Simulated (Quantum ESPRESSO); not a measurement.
## Al2Pd: equation of state with LDA

The system is Al2Pd.

```xyz
3
Lattice="0.0000 2.9495 2.9495 2.9495 0.0000 2.9495 2.9495 2.9495 0.0000" Properties=species:S:1:pos:R:3 pbc="T T T"
Pd    0.0000    0.0000    0.0000
Al    4.4243    4.4243    4.4243
Al    1.4748    1.4748    1.4748
```

The cell comes from a database or a generator and needn't be the stable form of this composition.

```json
{"Program": "Quantum ESPRESSO 7.5", "Task": "equation of state", "Functional": "LDA", "Potentials or basis": "GBRV 1.5 LDA", "Cutoff": "612 eV", "Density cutoff": "4898 eV", "k mesh": "8 × 8 × 8", "Occupations": "fermi-dirac, width 0.05 eV", "Spin": "no spin polarisation"}
```

```yaml
Equilibrium_volume: 16.60 Å³/atom
Bulk_modulus: 126 GPa
Pressure_derivative_of_the_bulk_modulus: 4.4
```

Energy against volume, from the lowest point:
| volume (Å³/atom) | energy (meV/atom) |
| --- | --- |
| 16.080 | 6.10 |
| 16.423 | 0.09 |
| 16.765 | 0.00 |
| 17.107 | 5.15 |
| 17.449 | 14.99 |
| 17.791 | 29.06 |
| 18.133 | 46.88 |

All runs of the series together: 83 s on 2 threads of Arm Neoverse V2, on a shared host.
